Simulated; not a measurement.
# Se: biaxial against axial strain

The task, for Se: strain the cell in the xy plane and along z independently.

Computed with an electronic-structure code (DFT r2SCAN, scalar-relativistic, plane waves, PAW, unless a step's input says otherwise).


### 1 The structure to begin with

It takes space group Im-3m (No. 229, cubic). The conventional cell has a = 3.407 Å, b = 3.407 Å, c = 3.407 Å, α = 90.00°, β = 90.00°, γ = 90.00°. Se (site symmetry m-3m) has 8 Se at 2.95 Å as nearest neighbours.

Structure file:

```
Se
1.0
    -1.70345    1.70345    1.70345
     1.70345   -1.70345    1.70345
     1.70345    1.70345   -1.70345
Se
1
Cartesian
  0.0000 0.0000 0.0000
```

The structure comes from the Materials Project (structure only).

### 2 A first look at the start

input.yaml reads:

```yaml
crystal:
  lattice:
    - [-1.7034486149, 1.7034486149, 1.7034486149]
    - [1.7034486149, -1.7034486149, 1.7034486149]
    - [1.7034486149, 1.7034486149, -1.7034486149]
  atoms:
    - { symbol: Se, position: [0.0, 0.0, 0.0] }
basis:
  ecutwfc: 500
kpoints:
  mp_grid: { grid: [8, 8, 8] }
hamiltonian:
  xc: r2scan
scf:
  occupations: { method: gaussian, width: 0.1 }
output:
  forces: true
  stress: true
  eigenvalues: true
```

Started as:

```bash
dft run input.yaml --threads 1 --pin off --max-ram 1228MiB --backend cpu --events-out ev --progress --plain --runs-dir out
```

Log, shortened:

```text
Warning: RAYON_NUM_THREADS=1 ignored (pool sized by the plan → 1); use --threads N
[...]
Pseudopotentials: kind: paw
Pseudopotential: Se, paw, valence charge 16, recommended cutoff 500 eV (meta_gga), Se.paw
Functional definition: r2SCAN
[...]
Crystal: 1 atoms, lattice volume = 19.772 Å³
Basis set: ecut = 500 eV, 531 PW (Γ), exchange–correlation on 96×96×96 points (64 copies of the dense FFT grid, shifted against one another)
Bands: 12, of which v1, the nominal top of the filled ones, is band 8 counted from 1 (7 counted from 0)
Symmetry: 48 space group operations
Space group: Im-3m (ITA 229), of the structure as read, at distance tolerance 2.7e-5 Å
k-points: 29 of 512
[...]
SCF iter   1: F=—  HF=-5477.435606 eV  |F-HF|=—  |Δ(HF+E_count)|=         —  Δρ=2.60e-3  dr2=8.74e-4  dr2_τ=1.07e-3  ethr=1.77e-3  ⟨swp⟩=5.1  Hψ=2011  notcnv=0
[...]
SCF iter   6: F=-5477.446933 eV  HF=-5477.446933 eV  |F-HF|=1.28e-8  |Δ(HF+E_count)|=   2.86e-8  Δρ=8.56e-6  dr2=1.04e-8  dr2_τ=5.37e-10  ethr=6.25e-10  ⟨swp⟩=5.6  Hψ=1548  notcnv=0
[...]
SCF converged after 6 iterations
Free energy (F): -5477.446933 eV
[...]
E sigma→0 (E₀):  -5477.444068 eV
Entropy (-TS):   -0.005729 eV (-5.729 meV/atom)
Fermi energy:    11.258609 eV
[...]
--- Forces (eV/Å), atoms counted from 1 ---
  atom   1  Se     0.00000000     0.00000000     0.00000000
[...]
--- Stress (GPa, compression-positive) ---
        1.520542      -0.000000       0.000000
       -0.000000       1.520542      -0.000000
        0.000000      -0.000000       1.520542
  P = ⅓ Tr σ = 1.5205 GPa (15.205 kbar)
--- Band table (eV; the first three rows and the last of 29) ---
  k-point 0: bands = ["-37.9098", "-37.9098", "-37.9098", "-37.8984", "-37.8984", "-5.5916", "14.6938", "14.6938", "14.6938", "24.3442", "24.5536", "24.5536"]
[...]
```

Wall time 2.7 s (1 thread of an x86-64 CPU, shared host); peak memory 0.46 GiB.

No relaxation comes first: the listed cell is the starting point.

### 3 The undisturbed cell

Edit input.yaml of step 2 so:

```diff
@@ -10,3 +10,3 @@
 kpoints:
-  mp_grid: { grid: [8, 8, 8] }
+  mp_grid: { grid: [20, 20, 20] }
 hamiltonian:
@@ -14,3 +14,3 @@
 scf:
-  occupations: { method: gaussian, width: 0.1 }
+  occupations: { method: gaussian, width: 0.15 }
 output:
@@ -19 +19,5 @@
   eigenvalues: true
+  write_density: true
+  write_potential: true
+  elf: true
+  volumetric_format: npy
```

Started as:

```bash
dft run input.yaml --threads 1 --pin off --max-ram 1228MiB --backend cpu --events-out ev --progress --plain --runs-dir out
```

Log, shortened:

```text
Warning: RAYON_NUM_THREADS=1 ignored (pool sized by the plan → 1); use --threads N
[...]
[... 3 set-up lines as earlier in the session ...]
[...]
Crystal: 1 atoms, lattice volume = 19.772 Å³
Basis set: ecut = 500 eV, 531 PW (Γ), exchange–correlation on 96×96×96 points (64 copies of the dense FFT grid, shifted against one another)
Bands: 12, of which v1, the nominal top of the filled ones, is band 8 counted from 1 (7 counted from 0)
[... 2 set-up lines as earlier in the session ...]
k-points: 256 of 8000
[...]
SCF iter   1: F=—  HF=-5477.396285 eV  |F-HF|=—  |Δ(HF+E_count)|=         —  Δρ=2.65e-3  dr2=9.73e-4  dr2_τ=1.03e-3  ethr=1.77e-3  ⟨swp⟩=5.0  Hψ=17588  notcnv=0
[...]
SCF iter   6: F=-5477.407809 eV  HF=-5477.407809 eV  |F-HF|=8.80e-9  |Δ(HF+E_count)|=   2.68e-8  Δρ=7.31e-6  dr2=7.41e-9  dr2_τ=3.43e-10  ethr=6.25e-10  ⟨swp⟩=8.3  Hψ=19896  notcnv=0
[...]
SCF converged after 6 iterations
Free energy (F): -5477.407809 eV
[...]
E sigma→0 (E₀):  -5477.403933 eV
Entropy (-TS):   -0.007752 eV (-7.752 meV/atom)
Fermi energy:    11.429746 eV
[...]
--- Forces (eV/Å), atoms counted from 1 ---
  atom   1  Se     0.00000000     0.00000000     0.00000000
[...]
--- Stress (GPa, compression-positive) ---
        2.087055      -0.000000      -0.000000
       -0.000000       2.087055       0.000000
       -0.000000       0.000000       2.087055
  P = ⅓ Tr σ = 2.0871 GPa (20.871 kbar)
--- Band table (eV; the first three rows and the last of 256) ---
  k-point 0: bands = ["-37.8988", "-37.8988", "-37.8988", "-37.8874", "-37.8874", "-5.5882", "14.6964", "14.6964", "14.6964", "24.3476", "24.5559", "24.5559"]
[...]
```

It took 10 s on 1 thread of an x86-64 CPU, shared host; peak memory 0.53 GiB.

The maps below are laid out on this run's own conventional cell (a, b, c = 3.407, 3.407, 3.407 Å).

Density in a lattice plane of the grid's cell (edges 3.41 and 3.41 Å, at 0.000 of the third edge), which holds Se.

Values in e/Å³, 12 rows by 12 columns:
```
22.69 12.07  2.44  0.72  0.30  0.14  0.09  0.14  0.30  0.72  2.44 12.02
 3.81  2.44  0.97  0.49  0.23  0.13  0.09  0.13  0.23  0.49  0.96  2.44
 0.88  0.72  0.49  0.30  0.17  0.11  0.09  0.11  0.17  0.30  0.49  0.72
 0.33  0.30  0.23  0.17  0.12  0.10  0.09  0.10  0.12  0.17  0.23  0.30
 0.15  0.14  0.13  0.11  0.10  0.09  0.09  0.09  0.10  0.11  0.13  0.14
 0.10  0.09  0.09  0.09  0.09  0.09  0.10  0.09  0.09  0.09  0.09  0.09
 0.15  0.14  0.13  0.11  0.10  0.09  0.09  0.09  0.10  0.11  0.13  0.14
 0.33  0.30  0.23  0.17  0.12  0.10  0.09  0.10  0.12  0.17  0.23  0.30
 0.88  0.72  0.49  0.30  0.17  0.11  0.09  0.11  0.17  0.30  0.49  0.72
 3.81  2.44  0.96  0.49  0.23  0.13  0.09  0.13  0.23  0.49  0.97  2.44
22.69 12.02  2.44  0.72  0.30  0.14  0.09  0.14  0.30  0.72  2.44 12.07
45.41 22.69  3.81  0.88  0.33  0.15  0.10  0.15  0.33  0.88  3.81 22.69
```
Columns run along the first of these edges and rows up along the second, over one cell in 12 and 12 even steps from the bottom left corner. Atoms in the plane (fractional): Se at (0.00, 0.00).

ELF in the same plane.

Values, 12 rows by 12 columns:
```
0.32 0.48 0.73 0.75 0.59 0.22 0.06 0.22 0.59 0.75 0.73 0.48
0.67 0.73 0.78 0.71 0.48 0.17 0.06 0.17 0.48 0.71 0.79 0.73
0.76 0.75 0.71 0.56 0.29 0.11 0.06 0.11 0.29 0.56 0.71 0.75
0.62 0.59 0.48 0.29 0.13 0.08 0.06 0.08 0.13 0.29 0.48 0.59
0.24 0.22 0.17 0.11 0.08 0.07 0.06 0.07 0.08 0.11 0.17 0.22
0.06 0.06 0.06 0.06 0.06 0.06 0.06 0.06 0.06 0.06 0.06 0.06
0.24 0.22 0.17 0.11 0.08 0.07 0.06 0.07 0.08 0.11 0.17 0.22
0.62 0.59 0.48 0.29 0.13 0.08 0.06 0.08 0.13 0.29 0.48 0.59
0.76 0.75 0.71 0.56 0.29 0.11 0.06 0.11 0.29 0.56 0.71 0.75
0.67 0.73 0.79 0.71 0.48 0.17 0.06 0.17 0.48 0.71 0.78 0.73
0.32 0.48 0.73 0.75 0.59 0.22 0.06 0.22 0.59 0.75 0.73 0.48
0.14 0.32 0.67 0.76 0.62 0.24 0.06 0.24 0.62 0.76 0.67 0.32
```
Columns run along the first of these edges and rows up along the second, over one cell in 12 and 12 even steps from the bottom left corner. Atoms in the plane (fractional): Se at (0.00, 0.00).

Both are smooth fields of the valence electrons: close to the nuclei they are not physical.

Outside the cores ELF peaks at 0.79 in the shell around Se, 0.8 Å from Se.

The reference gives a free energy of -5477.4078 eV, pressure 2.09 GPa, largest force 0.000 eV/Å and gap on the mesh none (metal).

### 4 Setting up biaxial against axial strain

The cell is strained by p along both x and y and by q along z, with fractional coordinates fixed.

### 5 At p = -0.080, q = -0.080

input.yaml reads:

```yaml
crystal:
  lattice:
    - [-1.5671727257, 1.5671727257, 1.5671727257]
    - [1.5671727257, -1.5671727257, 1.5671727257]
    - [1.5671727257, 1.5671727257, -1.5671727257]
  atoms:
    - { symbol: Se, position: [0.0, 0.0, 0.0] }
basis:
  ecutwfc: 500
kpoints:
  mp_grid: { grid: [20, 20, 20] }
hamiltonian:
  xc: r2scan
scf:
  occupations: { method: gaussian, width: 0.15 }
output:
  forces: true
  stress: true
  eigenvalues: true
```

Started as:

```bash
dft run input.yaml --threads 1 --pin off --max-ram 1228MiB --backend cpu --events-out ev --progress --plain --runs-dir out
```

Log, shortened:

```text
Warning: RAYON_NUM_THREADS=1 ignored (pool sized by the plan → 1); use --threads N
[...]
[... 3 set-up lines as earlier in the session ...]
[...]
Crystal: 1 atoms, lattice volume = 15.396 Å³
Basis set: ecut = 500 eV, 381 PW (Γ), exchange–correlation on 80×80×80 points (64 copies of the dense FFT grid, shifted against one another)
Bands: 12, of which v1, the nominal top of the filled ones, is band 8 counted from 1 (7 counted from 0)
[... 1 set-up line as earlier in the session ...]
Space group: Im-3m (ITA 229), of the structure as read, at distance tolerance 2.5e-5 Å
k-points: 256 of 8000
[...]
SCF iter   1: F=—  HF=-5476.909604 eV  |F-HF|=—  |Δ(HF+E_count)|=         —  Δρ=4.21e-3  dr2=1.53e-3  dr2_τ=3.26e-3  ethr=1.77e-3  ⟨swp⟩=5.2  Hψ=17666  notcnv=0
[...]
SCF iter   6: F=-5476.946878 eV  HF=-5476.946878 eV  |F-HF|=1.21e-9  |Δ(HF+E_count)|=   5.51e-8  Δρ=3.35e-6  dr2=1.23e-9  dr2_τ=1.79e-11  ethr=3.57e-10  ⟨swp⟩=2.6  Hψ=10550  notcnv=0
[...]
SCF converged after 6 iterations
Free energy (F): -5476.946878 eV
[...]
E sigma→0 (E₀):  -5476.942981 eV
Entropy (-TS):   -0.007795 eV (-7.795 meV/atom)
Fermi energy:    16.733276 eV
[...]
--- Forces (eV/Å), atoms counted from 1 ---
  atom   1  Se     0.00000000     0.00000000     0.00000000
[...]
--- Stress (GPa, compression-positive) ---
       38.876876      -0.000000       0.000000
       -0.000000      38.876876      -0.000000
       -0.000000       0.000000      38.876876
  P = ⅓ Tr σ = 38.8769 GPa (388.769 kbar)
--- Band table (eV; the first three rows and the last of 256) ---
  k-point 0: bands = ["-33.1767", "-33.1767", "-33.1767", "-33.1444", "-33.1444", "-3.2158", "21.5245", "21.5245", "21.5245", "30.4083", "30.4083", "30.4083"]
[...]
```

Wall time 8 s (1 thread of an x86-64 CPU, shared host); peak memory 0.5 GiB.

### 6 Changing settings: mp_grid.shift [0.5, 0.5, 0.5]

Edit input.yaml of step 5 so:

```diff
@@ -10,3 +10,3 @@
 kpoints:
-  mp_grid: { grid: [20, 20, 20] }
+  mp_grid: { grid: [20, 20, 20], shift: [0.5, 0.5, 0.5] }
 hamiltonian:
@@ -17,3 +17,3 @@
   forces: true
+  eigenvalues: true
   stress: true
-  eigenvalues: true
```

Started as:

```bash
dft run input.yaml --threads 1 --pin off --max-ram 1228MiB --backend cpu --events-out ev --progress --plain --runs-dir out
```

Log, shortened:

```text
Warning: RAYON_NUM_THREADS=1 ignored (pool sized by the plan → 1); use --threads N
[...]
[... 3 set-up lines as earlier in the session ...]
[...]
Crystal: 1 atoms, lattice volume = 15.396 Å³
Basis set: ecut = 500 eV, 381 PW (Γ), exchange–correlation on 80×80×80 points (64 copies of the dense FFT grid, shifted against one another)
Bands: 12, of which v1, the nominal top of the filled ones, is band 8 counted from 1 (7 counted from 0)
[... 2 set-up lines as earlier in the session ...]
k-points: 250 of 8000
[...]
SCF iter   1: F=—  HF=-5476.919913 eV  |F-HF|=—  |Δ(HF+E_count)|=         —  Δρ=4.34e-3  dr2=1.64e-3  dr2_τ=3.26e-3  ethr=1.77e-3  ⟨swp⟩=5.3  Hψ=17279  notcnv=0
[...]
SCF iter   6: F=-5476.957509 eV  HF=-5476.957509 eV  |F-HF|=2.69e-9  |Δ(HF+E_count)|=   8.36e-8  Δρ=5.36e-6  dr2=3.30e-9  dr2_τ=4.22e-11  ethr=5.81e-10  ⟨swp⟩=2.6  Hψ=10274  notcnv=0
[...]
SCF converged after 6 iterations
Free energy (F): -5476.957509 eV
[...]
E sigma→0 (E₀):  -5476.955284 eV
Entropy (-TS):   -0.004451 eV (-4.451 meV/atom)
Fermi energy:    16.718017 eV
[...]
--- Forces (eV/Å), atoms counted from 1 ---
  atom   1  Se     0.00000000    -0.00000000    -0.00000000
[...]
--- Stress (GPa, compression-positive) ---
       38.703342       0.000000       0.000000
        0.000000      38.703342       0.000000
        0.000000      -0.000000      38.703342
  P = ⅓ Tr σ = 38.7033 GPa (387.033 kbar)
--- Band table (eV; the first three rows and the last of 250) ---
  k-point 0: bands = ["-33.1776", "-33.1776", "-33.1754", "-33.1458", "-33.1458", "-3.1040", "20.7445", "21.3663", "21.3663", "30.0330", "30.0330", "31.0064"]
[...]
```

Wall time 8.1 s (1 thread of an x86-64 CPU, shared host); peak memory 0.51 GiB.

| run | ending | energy change | pressure (GPa) | gap (eV) | force (eV/Å) | cycles | time |
| --- | --- | --- | --- | --- | --- | --- | --- |
| step 5 | converged | 0 | 38.9 | 0.00 | 0.00 | 6 | 8 s |
| variant | converged | -10.6 meV/atom | 38.7 | 0.00 | 0.00 | 6 | 8.1 s |

Changing the k-point mesh moves the energy by -10.6 meV/atom. Sampling errors of the energy have no fixed sign.

### 7 Point p = -0.080, q = 0.000

Edit input.yaml of step 5 so:

```diff
@@ -2,5 +2,5 @@
   lattice:
-    - [-1.5671727257, 1.5671727257, 1.5671727257]
-    - [1.5671727257, -1.5671727257, 1.5671727257]
-    - [1.5671727257, 1.5671727257, -1.5671727257]
+    - [-1.5671727257, 1.5671727257, 1.7034486149]
+    - [1.5671727257, -1.5671727257, 1.7034486149]
+    - [1.5671727257, 1.5671727257, -1.7034486149]
   atoms:
```

Started as:

```bash
dft run input.yaml --threads 1 --pin off --max-ram 1228MiB --backend cpu --events-out ev --progress --plain --runs-dir out
```

Log, shortened:

```text
[...]
SCF converged after 6 iterations
Free energy (F): -5477.174973 eV
[...]
E sigma→0 (E₀):  -5477.172081 eV
Entropy (-TS):   -0.005785 eV (-5.785 meV/atom)
Fermi energy:    14.858155 eV
[...]
--- Forces (eV/Å), atoms counted from 1 ---
  atom   1  Se    -0.00000000     0.00000000    -0.00000000
[...]
--- Stress (GPa, compression-positive) ---
       25.368293      -0.000000      -0.000000
       -0.000000      25.368293       0.000000
       -0.000000      -0.000000      16.528589
  P = ⅓ Tr σ = 22.4217 GPa (224.217 kbar)
--- Band table (eV; the first three rows and the last of 641) ---
  k-point 0: bands = ["-34.8733", "-34.8733", "-34.8657", "-34.8490", "-34.8489", "-4.0523", "18.9361", "19.0994", "19.0994", "27.7753", "27.7753", "29.7024"]
[...]
```

It took 25 s on 1 thread of an x86-64 CPU, shared host; peak memory 0.63 GiB.

### 8 Point p = -0.080, q = 0.080

Edit input.yaml of step 7 so:

```diff
@@ -2,5 +2,5 @@
   lattice:
-    - [-1.5671727257, 1.5671727257, 1.7034486149]
-    - [1.5671727257, -1.5671727257, 1.7034486149]
-    - [1.5671727257, 1.5671727257, -1.7034486149]
+    - [-1.5671727257, 1.5671727257, 1.8397245041]
+    - [1.5671727257, -1.5671727257, 1.8397245041]
+    - [1.5671727257, 1.5671727257, -1.8397245041]
   atoms:
```

Started as:

```bash
dft run input.yaml --threads 1 --pin off --max-ram 1228MiB --backend cpu --events-out ev --progress --plain --runs-dir out
```

Log, shortened:

```text
Warning: RAYON_NUM_THREADS=1 ignored (pool sized by the plan → 1); use --threads N
[...]
[... 3 set-up lines as earlier in the session ...]
[...]
Crystal: 1 atoms, lattice volume = 18.074 Å³
Basis set: ecut = 500 eV, 471 PW (Γ), exchange–correlation on 96×96×96 points (64 copies of the dense FFT grid, shifted against one another)
Bands: 12, of which v1, the nominal top of the filled ones, is band 8 counted from 1 (7 counted from 0)
Symmetry: 16 space group operations
Space group: I4/mmm (ITA 139), of the structure as read, at distance tolerance 2.6e-5 Å
k-points: 641 of 8000
[...]
SCF iter   1: F=—  HF=-5477.235340 eV  |F-HF|=—  |Δ(HF+E_count)|=         —  Δρ=2.67e-3  dr2=6.81e-4  dr2_τ=1.37e-3  ethr=1.77e-3  ⟨swp⟩=5.2  Hψ=44356  notcnv=0
[...]
SCF iter   6: F=-5477.252168 eV  HF=-5477.252168 eV  |F-HF|=1.16e-9  |Δ(HF+E_count)|=   9.53e-9  Δρ=2.47e-6  dr2=6.05e-10  dr2_τ=3.36e-11  ethr=9.45e-11  ⟨swp⟩=1.6  Hψ=24435  notcnv=0
[...]
SCF converged after 6 iterations
Free energy (F): -5477.252168 eV
[...]
E sigma→0 (E₀):  -5477.248554 eV
Entropy (-TS):   -0.007228 eV (-7.228 meV/atom)
Fermi energy:    13.229143 eV
[...]
--- Forces (eV/Å), atoms counted from 1 ---
  atom   1  Se    -0.00000000    -0.00000000     0.00000000
[...]
--- Stress (GPa, compression-positive) ---
       15.333794       0.000000      -0.000000
        0.000000      15.333794       0.000000
        0.000000      -0.000000       3.607406
  P = ⅓ Tr σ = 11.4250 GPa (114.250 kbar)
--- Band table (eV; the first three rows and the last of 641) ---
  k-point 0: bands = ["-36.3430", "-36.3430", "-36.3294", "-36.3277", "-36.3226", "-4.7911", "16.8662", "16.9614", "16.9614", "25.7696", "25.7696", "27.2972"]
[...]
```

It took 25 s on 1 thread of an x86-64 CPU, shared host; peak memory 0.61 GiB.

### 9 Point p = 0.000, q = -0.080

Edit input.yaml of step 8 so:

```diff
@@ -2,5 +2,5 @@
   lattice:
-    - [-1.5671727257, 1.5671727257, 1.8397245041]
-    - [1.5671727257, -1.5671727257, 1.8397245041]
-    - [1.5671727257, 1.5671727257, -1.8397245041]
+    - [-1.7034486149, 1.7034486149, 1.5671727257]
+    - [1.7034486149, -1.7034486149, 1.5671727257]
+    - [1.7034486149, 1.7034486149, -1.5671727257]
   atoms:
```

Started as:

```bash
dft run input.yaml --threads 1 --pin off --max-ram 1228MiB --backend cpu --events-out ev --progress --plain --runs-dir out
```

Log, shortened:

```text
Warning: RAYON_NUM_THREADS=1 ignored (pool sized by the plan → 1); use --threads N
[...]
[... 3 set-up lines as earlier in the session ...]
[...]
Crystal: 1 atoms, lattice volume = 18.190 Å³
Basis set: ecut = 500 eV, 457 PW (Γ), exchange–correlation on 96×96×96 points (64 copies of the dense FFT grid, shifted against one another)
Bands: 12, of which v1, the nominal top of the filled ones, is band 8 counted from 1 (7 counted from 0)
[... 2 set-up lines as earlier in the session ...]
k-points: 641 of 8000
[...]
SCF iter   1: F=—  HF=-5477.304315 eV  |F-HF|=—  |Δ(HF+E_count)|=         —  Δρ=2.94e-3  dr2=9.43e-4  dr2_τ=1.32e-3  ethr=1.77e-3  ⟨swp⟩=5.1  Hψ=44117  notcnv=0
[...]
SCF iter   6: F=-5477.321639 eV  HF=-5477.321639 eV  |F-HF|=6.28e-10  |Δ(HF+E_count)|=   5.02e-9  Δρ=1.83e-6  dr2=3.85e-10  dr2_τ=3.07e-11  ethr=1.10e-10  ⟨swp⟩=1.6  Hψ=24360  notcnv=0
the search or the solves at the SCF's close seem to have found levels that the self-consistency loop had missed (the run counts 1). By its estimate they hold under 1e-12 electrons; where the run keeps them, the occupations were computed again with them
[...]
SCF converged after 6 iterations
Free energy (F): -5477.321639 eV
[...]
E sigma→0 (E₀):  -5477.318062 eV
Entropy (-TS):   -0.007154 eV (-7.154 meV/atom)
Fermi energy:    13.129211 eV
[...]
--- Forces (eV/Å), atoms counted from 1 ---
  atom   1  Se     0.00000000     0.00000000     0.00000000
[...]
--- Stress (GPa, compression-positive) ---
        7.899781      -0.000000      -0.000000
       -0.000000       7.899781       0.000000
       -0.000000       0.000000      16.352625
  P = ⅓ Tr σ = 10.7174 GPa (107.174 kbar)
--- Band table (eV; the first three rows and the last of 641) ---
  k-point 0: bands = ["-36.4388", "-36.4388", "-36.4366", "-36.4287", "-36.4168", "-4.8429", "16.6352", "16.6352", "17.0481", "25.1628", "27.0080", "27.1200"]
[...]
```

Wall time 26 s (1 thread of an x86-64 CPU, shared host); peak memory 0.63 GiB.

### 10 p = 0.000, q = 0.080

Edit input.yaml of step 9 so:

```diff
@@ -2,5 +2,5 @@
   lattice:
-    - [-1.7034486149, 1.7034486149, 1.5671727257]
-    - [1.7034486149, -1.7034486149, 1.5671727257]
-    - [1.7034486149, 1.7034486149, -1.5671727257]
+    - [-1.7034486149, 1.7034486149, 1.8397245041]
+    - [1.7034486149, -1.7034486149, 1.8397245041]
+    - [1.7034486149, 1.7034486149, -1.8397245041]
   atoms:
```

Started as:

```bash
dft run input.yaml --threads 1 --pin off --max-ram 1228MiB --backend cpu --events-out ev --progress --plain --runs-dir out
```

Log, shortened:

```text
[...]
SCF converged after 6 iterations
Free energy (F): -5477.376999 eV
[...]
E sigma→0 (E₀):  -5477.372571 eV
Entropy (-TS):   -0.008855 eV (-8.855 meV/atom)
Fermi energy:    10.087717 eV
[...]
--- Forces (eV/Å), atoms counted from 1 ---
  atom   1  Se    -0.00000000    -0.00000000    -0.00000000
[...]
--- Stress (GPa, compression-positive) ---
       -1.222265       0.000000       0.000000
        0.000000      -1.222265       0.000000
       -0.000000      -0.000000      -7.546249
  P = ⅓ Tr σ = -3.3303 GPa (-33.303 kbar)
--- Band table (eV; the first three rows and the last of 641) ---
  k-point 0: bands = ["-39.1622", "-39.1622", "-39.1596", "-39.1538", "-39.1536", "-6.2576", "12.8625", "12.9396", "12.9396", "21.8624", "22.6025", "22.6025"]
[...]
```

Run time: 24 s. Hardware: 1 thread of an x86-64 CPU, shared host; peak memory 0.66 GiB.

[end of part 1 of 2]
